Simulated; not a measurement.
# Sr2NiMoO6: a scan of the volume, part 2 of 3

Aim, for Sr2NiMoO6: follow energy and moments against volume.

DFT PBE+U, scalar-relativistic, plane waves, PAW.

## 4. V/V0 = 1.1, start: ferrimagnetic in the cell, signs +-

The COD entry's cell or inner coordinates are ideal or old and differ from later refinements, so a difference from it is no clean test against experiment.

input.yaml reads:

```yaml
crystal:
  lattice:
    - [0.0, 4.0661513748, 4.0661513748]
    - [4.0661513748, 0.0, 4.0661513748]
    - [4.0661513748, 4.0661513748, 0.0]
  atoms:
    - { symbol: Sr, position: [0.25, 0.25, 0.25] }
    - { symbol: Sr, position: [0.75, 0.75, 0.75] }
    - { symbol: Ni, position: [0.5, 0.5, 0.5], spin: 2.0 }
    - { symbol: Mo, position: [0.0, 0.0, 0.0], spin: -1.0 }
    - { symbol: O, position: [0.75, 0.25, 0.25] }
    - { symbol: O, position: [0.25, 0.75, 0.25] }
    - { symbol: O, position: [0.25, 0.75, 0.75] }
    - { symbol: O, position: [0.75, 0.25, 0.75] }
    - { symbol: O, position: [0.25, 0.25, 0.75] }
    - { symbol: O, position: [0.75, 0.75, 0.25] }
basis:
  ecutwfc: 420
kpoints:
  mp_grid: { grid: [6, 6, 6] }
hamiltonian:
  xc: pbe
  hubbard:
    sites:
      - { species: Ni, l: d, u_eff: 6.2 }
      - { species: Mo, l: d, u_eff: 4.38 }
scf:
  occupations: { method: gaussian, width: 0.02 }
output:
  forces: true
  stress: true
  eigenvalues: true
  populations: true
magnetization:
  spin_polarized: true
```

Run with:

```bash
dft run input.yaml --threads 2 --pin off --max-ram 5120MiB --backend cpu --events-out ev --progress --plain --runs-dir out
```

Standard output:

```text
Warning: RAYON_NUM_THREADS=2 ignored (pool sized by the plan → 2); use --threads N
Sr: projections on atomic orbitals take those of the free atom [Ar 3d10] 4s2 4p6 5s2, of charge +0.00 (hamiltonian.pseudopotentials.projection_atoms); the dataset's partial waves leave at most 2.8e-6 of an orbital's norm unspanned inside its sphere
Ni: projections on atomic orbitals take those of the free atom [Ne] 3s2 3p6 3d8 4s2, of charge +0.00 (hamiltonian.pseudopotentials.projection_atoms); the dataset's partial waves leave at most 1.6e-6 of an orbital's norm unspanned inside its sphere
Mo: projections on atomic orbitals take those of the free atom [Ar 3d10] 4s2 4p6 4d5 5s1, of charge +0.00 (hamiltonian.pseudopotentials.projection_atoms); the dataset's partial waves leave at most 6.0e-6 of an orbital's norm unspanned inside its sphere
O: projections on atomic orbitals take those of the free atom [He] 2s2 2p4, of charge +0.00 (hamiltonian.pseudopotentials.projection_atoms); the dataset's partial waves leave at most 1.9e-8 of an orbital's norm unspanned inside its sphere
Engine: dft, aarch64-unknown-linux-gnu
Pseudopotentials: kind: paw
Pseudopotential: Sr, paw, valence charge 10, recommended cutoff 420 eV (normal), Sr.paw
Pseudopotential: Ni, paw, valence charge 18, recommended cutoff 420 eV (normal), Ni.paw
Pseudopotential: Mo, paw, valence charge 14, recommended cutoff 420 eV (normal), Mo.paw
Pseudopotential: O, paw, valence charge 6, recommended cutoff 420 eV (normal), O.paw
Functional definition: PBE
  parameter kappa = 0.804
  parameter beta = 0.06672455060314922
  exchange = pbe_x(kappa = kappa, mu = beta*pi^2/3)
  correlation = pbe_c(beta = beta)
Crystal: 10 atoms, lattice volume = 134.456 Å³
Basis set: ecut = 420 eV, 2685 PW (Γ), exchange–correlation on 80×80×80 points (8 copies of the dense FFT grid, shifted against one another)
Bands: 56, of which v1, the nominal top of the filled ones, is band 44 counted from 1 (43 counted from 0)
Symmetry: 48 space group operations
Space group: Fm-3m (ITA 225), of the structure as read, at distance tolerance 5.1e-5 Å
Magnetic group: BNS 225.116 (UNI 1618), of the structure as read, at distance tolerance 5.1e-5 Å
k-points: 16 of 216
Non-local potential: Sr, projectors of the file, l = 0: 3, l = 1: 2, l = 2: 2
Non-local potential: Ni, projectors of the file, l = 0: 3, l = 1: 2, l = 2: 3, l = 3: 1
Non-local potential: Mo, projectors of the file, l = 0: 3, l = 1: 2, l = 2: 2, l = 3: 1
Non-local potential: O, projectors of the file, l = 0: 2, l = 1: 2, l = 2: 1
PAW form: soft (Blöchl's): semilocal exchange-correlation on the pseudo side does not see the compensation charge
PAW one-centre angular grid: Sr, 110 points (default); XC on 64 Gauss nodes
PAW one-centre angular grid: Ni, 590 points (default); XC on 64 Gauss nodes
PAW one-centre angular grid: Mo, 590 points (default); XC on 64 Gauss nodes
PAW one-centre angular grid: O, 110 points (default); XC on 64 Gauss nodes
Initial density: superposition of atomic densities (chi_scale 0.1, normalization cell, long waves kept (reshape's long-wave potential 0.01 eV rms))
Starting moments: Σ|m| = 3 μB on 2 of 10 sites
Initial wavefunctions: pseudopotential atomic-orbital guess
Functional: x = pbe(κ = 0.804, μ = 0.2195149727645171), c = pbe(β = 0.06672455060314922)
SCF iter   1: F=—  HF=-21297.990644 eV  |F-HF|=—  |Δ(HF+E_count)|=         —  Δρ=1.78e-1 (↑4.81e-2 ↓1.78e-1)  dr2=8.09e1  dr2_m=6.08e0  M=0.736 μB ∫|m|=1.109 μB  β_m=0.30  ethr=3.10e-3  ⟨swp⟩=8.8  Hψ=8073  notcnv=0
preconditioner: auto → Kerker (q_TF=auto, 2.542 Å⁻¹)  [metal: Δε(μ)=0.016 eV  Ē_g=13.270 eV  σ=0.020 eV  W_gap=0.41  n_scr=26 (ndim 8)  ℏωp=26.4 eV  f_vac=0.000  D(μ)=10.60/eV (n_scr^D=112)]
spin=Collinear: Kerker preconditioning applied to the charge; magnetization (m = ρ↑ − ρ↓) channel mixes plain (no charge-response kernel on spin).
SCF iter   2: F=—  HF=-21289.845126 eV  |F-HF|=—  |Δ(HF+E_count)|=    8.15e0  Δρ=5.80e-2 (↑3.27e-2 ↓5.80e-2)  dr2=1.73e1  dr2_m=6.15e-1  M=2.000 μB ∫|m|=2.315 μB  β_m=0.30  ethr=3.10e-3  ⟨swp⟩=4.0  Hψ=4437  notcnv=0  defer=165
preconditioner: auto → Resta (q_TF=auto, 2.542 Å⁻¹)  ε∞=5.4  [insulator: Δε(μ)=0.632 eV  Ē_g=12.658 eV  σ=0.020 eV  W_gap=1.00  n_scr=26 (ndim 8)  ℏωp=26.4 eV  f_vac=0.000  D(μ)=0.00/eV (n_scr^D=0)  ε∞_Penn≈5.4]
spin=Collinear: Resta preconditioning applied to the charge; magnetization (m = ρ↑ − ρ↓) channel mixes plain (no charge-response kernel on spin).
SCF iter   3: F=—  HF=-21287.559184 eV  |F-HF|=—  |Δ(HF+E_count)|=    2.29e0  Δρ=3.29e-2 (↑1.91e-2 ↓3.29e-2)  dr2=3.75e0  dr2_m=3.15e-1  M=2.000 μB ∫|m|=2.379 μB  β_m=0.30  ethr=3.10e-3  ⟨swp⟩=3.4  Hψ=3904  notcnv=0  defer=204
SCF iter   4: F=—  HF=-21287.515386 eV  |F-HF|=—  |Δ(HF+E_count)|=   4.38e-2  Δρ=2.29e-2 (↑1.71e-2 ↓2.29e-2)  dr2=8.36e-1  dr2_m=2.87e-1  M=2.000 μB ∫|m|=2.457 μB  β_m=0.30  ethr=3.10e-3  ⟨swp⟩=3.4  Hψ=3165  notcnv=0  defer=213
SCF iter   5: F=—  HF=-21288.205365 eV  |F-HF|=—  |Δ(HF+E_count)|=   6.90e-1  Δρ=2.55e-2 (↑1.47e-2 ↓2.55e-2)  dr2=2.12e0  dr2_m=2.21e-1  M=2.000 μB ∫|m|=2.340 μB  β_m=0.30  ethr=9.50e-4  ⟨swp⟩=3.3  Hψ=3399  notcnv=0  defer=218
SCF iter   6: F=—  HF=-21288.495983 eV  |F-HF|=—  |Δ(HF+E_count)|=   2.91e-1  Δρ=1.93e-2 (↑1.93e-2 ↓1.75e-2)  dr2=2.55e0  dr2_m=1.47e-1  M=2.000 μB ∫|m|=2.399 μB  β_m=0.30  ethr=9.50e-4  ⟨swp⟩=3.9  Hψ=3737  notcnv=0  defer=213
SCF iter   7: F=—  HF=-21288.375517 eV  |F-HF|=—  |Δ(HF+E_count)|=   1.20e-1  Δρ=1.19e-2 (↑7.60e-3 ↓1.19e-2)  dr2=3.01e-1  dr2_m=8.37e-2  M=2.000 μB ∫|m|=2.307 μB  β_m=0.30  ethr=9.50e-4  ⟨swp⟩=3.8  Hψ=3450  notcnv=0  defer=213
SCF iter   8: F=—  HF=-21288.448088 eV  |F-HF|=—  |Δ(HF+E_count)|=   7.26e-2  Δρ=9.87e-3 (↑5.48e-3 ↓9.87e-3)  dr2=1.89e-1  dr2_m=5.29e-2  M=2.000 μB ∫|m|=2.277 μB  β_m=0.30  ethr=3.42e-4  ⟨swp⟩=2.1  Hψ=2088  notcnv=0  defer=218
SCF iter   9: F=—  HF=-21288.474845 eV  |F-HF|=—  |Δ(HF+E_count)|=   2.68e-2  Δρ=5.87e-3 (↑5.87e-3 ↓3.92e-3)  dr2=2.38e-2  dr2_m=2.56e-2  M=2.000 μB ∫|m|=2.248 μB  β_m=0.30  ethr=2.15e-4  ⟨swp⟩=2.2  Hψ=2452  notcnv=0  defer=218
Mixer restart at iter 9: flushing history
spin-set hold released at iteration 9 (site moments contracting): the magnetisation degrees of freedom join the quasi-Newton model from the next iteration; the mixer history was flushed
[... 9 lines left out ...]
SCF 1 converged in 18 iterations: F = -21288.550440 eV  dr2 = 3.79e-8
Starting moments: Σ|m| = 7 μB on 2 of 10 sites
[... 1 line left out ...]
preconditioner: auto → Kerker (q_TF=auto, 2.542 Å⁻¹)  [metal: Δε(μ)=0.027 eV  Ē_g=13.199 eV  σ=0.020 eV  W_gap=0.48  n_scr=26 (ndim 8)  ℏωp=26.4 eV  f_vac=0.000  D(μ)=17.41/eV (n_scr^D=258)]
spin=Collinear: Kerker preconditioning applied to the charge; magnetization (m = ρ↑ − ρ↓) channel mixes plain (no charge-response kernel on spin).
[... 1 line left out ...]
preconditioner: auto → Resta (q_TF=auto, 2.542 Å⁻¹)  ε∞=5.3  [insulator: Δε(μ)=0.294 eV  Ē_g=12.710 eV  σ=0.020 eV  W_gap=1.00  n_scr=26 (ndim 8)  ℏωp=26.4 eV  f_vac=0.000  D(μ)=0.00/eV (n_scr^D=0)  ε∞_Penn≈5.3]
spin=Collinear: Resta preconditioning applied to the charge; magnetization (m = ρ↑ − ρ↓) channel mixes plain (no charge-response kernel on spin).
[... 7 lines left out ...]
spin-set hold released at iteration 8 (site moments contracting): the magnetisation degrees of freedom join the quasi-Newton model from the next iteration; the mixer history was flushed
[... 5 lines left out ...]
SCF iter  14: F=—  HF=-21288.550212 eV  |F-HF|=—  |Δ(HF+E_count)|=   8.82e-4  Δρ=3.77e-4 (↑3.77e-4 ↓3.61e-4)  dr2=4.66e-4  dr2_m=7.46e-5  M=2.000 μB ∫|m|=2.057 μB  β_m=0.80  ethr=9.19e-7  ⟨swp⟩=2.5  Hψ=3408  notcnv=0  defer=214
SCF iter  15: F=—  HF=-21288.550426 eV  |F-HF|=—  |Δ(HF+E_count)|=   2.14e-4  Δρ=1.01e-4 (↑1.01e-4 ↓9.81e-5)  dr2=2.17e-5  dr2_m=5.56e-6  M=2.000 μB ∫|m|=2.055 μB  β_m=0.90  ethr=5.30e-7  ⟨swp⟩=2.1  Hψ=3188  notcnv=0  defer=215
SCF iter  16: F=—  HF=-21288.550436 eV  |F-HF|=—  |Δ(HF+E_count)|=   9.91e-6  Δρ=2.85e-5 (↑2.85e-5 ↓2.76e-5)  dr2=6.48e-7  dr2_m=8.17e-7  M=2.000 μB ∫|m|=2.054 μB  β_m=0.94  ethr=2.47e-8  ⟨swp⟩=2.0  Hψ=2840  notcnv=0  defer=215
iter 17 did not close the SCF: its close was put off for a magnetic moment that had not settled (scf_convergence_deferred on its scf_iter line)
SCF iter  17: F=-21288.550439 eV  HF=-21288.550439 eV  |F-HF|=3.32e-8  |Δ(HF+E_count)|=   3.85e-6  Δρ=5.48e-6 (↑5.48e-6 ↓5.29e-6)  dr2=3.51e-8  dr2_m=2.50e-8  M=2.000 μB ∫|m|=2.055 μB  β_m=0.97  ethr=1.14e-10  ⟨swp⟩=2.0  Hψ=6012  notcnv=0
iter 18 met the thresholds in force, and the SCF goes on: an eigenvalue changes by 0.92 meV, over its tolerance of 0.50 meV (output.eigenvalues, Limitations)
SCF iter  18: F=-21288.550440 eV  HF=-21288.550440 eV  |F-HF|=2.17e-8  |Δ(HF+E_count)|=   1.24e-7  Δρ=2.77e-6 (↑2.77e-6 ↓2.64e-6)  dr2=2.00e-8  dr2_m=6.61e-10  M=2.000 μB ∫|m|=2.055 μB  β_m=0.92  ethr=3.99e-11  ⟨swp⟩=1.0  Hψ=4900  notcnv=0
SCF iter  19: F=-21288.550440 eV  HF=-21288.550440 eV  |F-HF|=5.38e-10  |Δ(HF+E_count)|=   4.40e-9  Δρ=3.32e-7 (↑2.77e-7 ↓3.32e-7)  dr2=8.55e-10  dr2_m=7.98e-12  M=2.000 μB ∫|m|=2.055 μB  ethr=2.28e-11  ⟨swp⟩=1.0  Hψ=4875  notcnv=0
SCF 2 converged in 19 iterations: F = -21288.550440 eV  dr2 = 8.55e-10
Symmetry: 8 space group operations
k-points: 36 of 216
Initial density: read from a saved state, or passed on in memory by an earlier SCF of this step, an earlier step, the calling program or the single point that the run made first
Starting moments: Σ|m| = 3 μB on 2 of 10 sites; this step starts from the density that it was given
iter 1 solved again at ethr=1.14e-10 eV; its pass at ethr=1.14e-6 eV (dr2=1.23e-7 eV) is discarded
SCF iter   1: F=—  HF=-21288.550440 eV  |F-HF|=—  |Δ(HF+E_count)|=         —  Δρ=3.25e-6 (↑2.48e-6 ↓3.25e-6)  dr2=3.80e-8  dr2_m=2.26e-9  M=2.000 μB ∫|m|=2.055 μB  ethr=1.14e-10  ⟨swp⟩=1.1  Hψ=45583  notcnv=0
preconditioner: auto → Resta (q_TF=auto, 2.542 Å⁻¹)  ε∞=5.4  [insulator: Δε(μ)=1.499 eV  Ē_g=12.608 eV  σ=0.020 eV  W_gap=1.00  n_scr=26 (ndim 8)  ℏωp=26.4 eV  f_vac=0.007  D(μ)=0.00/eV (n_scr^D=0)  ε∞_Penn≈5.4]
spin=Collinear: Resta preconditioning applied to the charge; magnetization (m = ρ↑ − ρ↓) channel mixes plain (no charge-response kernel on spin).
an SCF along what the orbitals of the run's state read of its open shells (or to have them read: on a GPU, or by another smearing), with 40 of the crystal's symmetry operations given up (36 k-points in place of 16), reached no lower state that the run goes on to. This is no proof of a minimum
SCF converged after 18 iterations
Magnetization: 2.0000 μB (45.0000 up, 43.0000 down)
Absolute magnetization: 2.0543 μB (∫|ρ↑−ρ↓|, with the PAW one-centre terms)
Spin contamination: 0.0047 ħ² per cell (⟨S²⟩ above its minimum at these occupations)
Per-site moments (μB) at R_I (Å): [(-0.0007258386452308684, 1.1860213243114845), (-0.0007258386452308703, 1.1860213243114845), (1.707786577933123, 0.8386437210525002), (0.056672885592480446, 0.8386437210525002), (0.024673535319782558, 0.8386437210525002), (0.02467353531978243, 0.8386437210525002), (0.024673535319782534, 0.8386437210525002), (0.024673535319782416, 0.8386437210525002), (0.024673535319782506, 0.8386437210525002), (0.02467353531978249, 0.8386437210525002)]
Free energy (F): -21288.550440 eV
Harris-Foulkes:  -21288.550440 eV  (|F-HF|=1.55e-8)
Internal energy: -21288.550440 eV  (E = F + TS)
E sigma→0 (E₀):  -21288.550440 eV
Fermi energy:    9.759020 eV
--- Per-component energies (eV) ---
  E_band       = -773.423375
  E_kinetic    = 2234.710027
  E_local      = -9325.501211  (includes V_loc(G=0)·N_el)
  E_nonlocal   = 1467.244771
  E_hartree    = 3523.739621
  E_xc         = -1052.300021
  E_vxc        = -1219.999134  (∫ρ·V_xc dr)
  E_hubbard    = 6.177956  (on-site DFT+U / exact-exchange correction)
  E_vhub       = -22.030757  (the Hubbard potential's part of the band-sum identity)
  E_paw        = -11162.981412  (= ΣΔE_a)
  E_vpaw       = -955.326053  (= ΣTr[D̂ρ^β])
  E_aug_tail   = 0.015447  (compensation charges beyond the density's cutoff)
  E_ewald      = -6979.655617
  E_smearing   = -0.000000  (= −TS)
  E_closure    = 0.000000  (closes the sum)
  Σ components = -21288.550440   (vs F -21288.550440, Δ=0.00e0)
--- Forces (eV/Å), atoms counted from 1 ---
  atom   1  Sr    -0.00000000     0.00000000    -0.00000000
  atom   2  Sr    -0.00000000     0.00000000    -0.00000000
  atom   3  Ni     0.00000000    -0.00000000    -0.00000000
  atom   4  Mo    -0.00000000    -0.00000000    -0.00000000
  atom   5  O     -2.76386764    -0.00000000    -0.00000000
  atom   6  O      0.00000000    -2.76386764    -0.00000000
  atom   7  O      2.76386764     0.00000000     0.00000000
  atom   8  O     -0.00000000     2.76386764     0.00000000
  atom   9  O     -0.00000000    -0.00000000    -2.76386764
  atom  10  O      0.00000000     0.00000000     2.76386764
  max |Σ_I F_I| component: 2.31e-17 eV/Å
--- Stress (GPa, compression-positive) ---
      -12.165563      -0.000000      -0.000000
       -0.000000     -12.165563      -0.000000
       -0.000000      -0.000000     -12.165563
  P = ⅓ Tr σ = -12.1656 GPa (-121.656 kbar)
--- Band table (eV; the first three rows and the last of 32) ---
  k-point 0 ↑: bands = ["-94.7758", "-55.1405", "-55.1405", "-55.1405", "-53.7866", "-27.7257", "-27.7257", "-27.7257", "-24.3006", "-24.2677", "-8.3686", "-7.5206", "-7.5206", "-7.2634", "-7.2634", "-7.2634", "-6.4149", "-6.4149", "-6.4149", "-6.2524", "-6.2524", "-6.2524", "2.4713", "2.4713", "3.5855", "3.9206", "3.9206", "3.9206", "5.8111", "5.8111", "5.8111", "5.8192", "5.8192", "5.8192", "6.6274", "6.6274", "7.7998", "7.7998", "7.7998", "8.2712", "8.2712", "8.2712", "8.7936", "8.7936", "8.7936", "10.6469", "10.6469", "10.6469", "13.8883", "14.1598", "14.1598", "15.0046", "15.0046", "15.2829", "15.2829", "15.2829"]
  k-point 1 ↑: bands = ["-94.7758", "-55.1405", "-55.1405", "-55.1405", "-53.7866", "-27.7259", "-27.7258", "-27.7258", "-24.2980", "-24.2693", "-8.3575", "-7.5528", "-7.5528", "-7.4608", "-7.2881", "-7.2881", "-6.3617", "-6.3617", "-6.2581", "-6.2308", "-6.2308", "-6.1834", "2.5629", "2.5629", "3.7561", "3.9211", "3.9530", "3.9530", "5.3447", "5.3447", "5.4436", "5.7606", "5.7606", "5.9473", "6.9446", "6.9446", "7.6878", "7.6878", "7.8596", "7.9189", "8.4376", "8.4376", "8.6290", "8.6290", "8.7210", "10.6584", "10.7068", "10.7068", "14.3263", "14.4483", "14.4483", "14.7537", "14.7537", "15.5023", "15.6382", "15.6382"]
  k-point 2 ↑: bands = ["-94.7758", "-55.1405", "-55.1405", "-55.1405", "-53.7866", "-27.7262", "-27.7258", "-27.7258", "-24.2911", "-24.2744", "-8.2941", "-7.8004", "-7.6129", "-7.6129", "-7.3306", "-7.3306", "-6.2623", "-6.2623", "-6.1917", "-6.1917", "-6.0458", "-6.0385", "2.7931", "2.7931", "3.8870", "4.0311", "4.0311", "4.2725", "4.7170", "4.7170", "4.9570", "5.5683", "5.5683", "5.8475", "7.2787", "7.2928", "7.2928", "7.5341", "7.5341", "8.0247", "8.2560", "8.2560", "8.5305", "8.8119", "8.8119", "10.6585", "10.7867", "10.7867", "14.4045", "14.4045", "15.1564", "15.1564", "15.2025", "15.8508", "16.1180", "16.1180"]
  k-point 15 ↓: bands = ["-92.5219", "-53.7246", "-52.9419", "-52.9419", "-52.9419", "-27.6593", "-27.6590", "-27.6588", "-24.2851", "-24.2793", "-8.3146", "-8.0131", "-7.5365", "-7.4328", "-7.3585", "-7.2486", "-6.2160", "-6.1994", "-6.1324", "-5.9847", "-5.9083", "-5.8520", "3.5809", "4.2576", "4.6598", "4.7699", "4.9545", "5.2372", "5.4201", "5.6386", "5.6993", "6.1013", "6.4680", "6.6863", "6.9238", "7.2257", "7.3984", "7.5168", "7.6856", "7.9309", "8.2580", "8.3065", "8.5692", "10.7085", "11.0686", "11.2764", "12.6220", "12.8465", "14.1322", "15.3406", "15.9159", "16.0947", "16.3213", "16.3374", "16.7375", "16.9963"]
Occupation matrices written to <dir>
--- Löwdin populations: 10 sites ---
  site symbol       q [e]    m [muB]
     0     Sr      8.2767    -0.0004
     1     Sr      8.2767    -0.0004
     2     Ni     16.7217     1.7096
     3     Mo     12.5216     0.0726
     4      O      6.9145     0.0352
     5      O      6.9145     0.0352
     6      O      6.9145     0.0352
     7      O      6.9145     0.0352
     8      O      6.9145     0.0352
     9      O      6.9145     0.0352
  spilling = 0.008143 (of n_electrons = 88.000000)
```

Run time: 100 s. Hardware: 2 threads of Arm Neoverse N1, shared host; peak memory 1.2 GiB.

Result: -2128.8550 eV/atom at zero smearing, pressure -12.17 GPa, largest force 2.764 eV/Å and a gap of 1.50 eV on the mesh. Site moments in spheres: Ni +1.71, Mo +0.06 μB; cell moment 2.00 μB.

(Continued in part 3 of 3.)
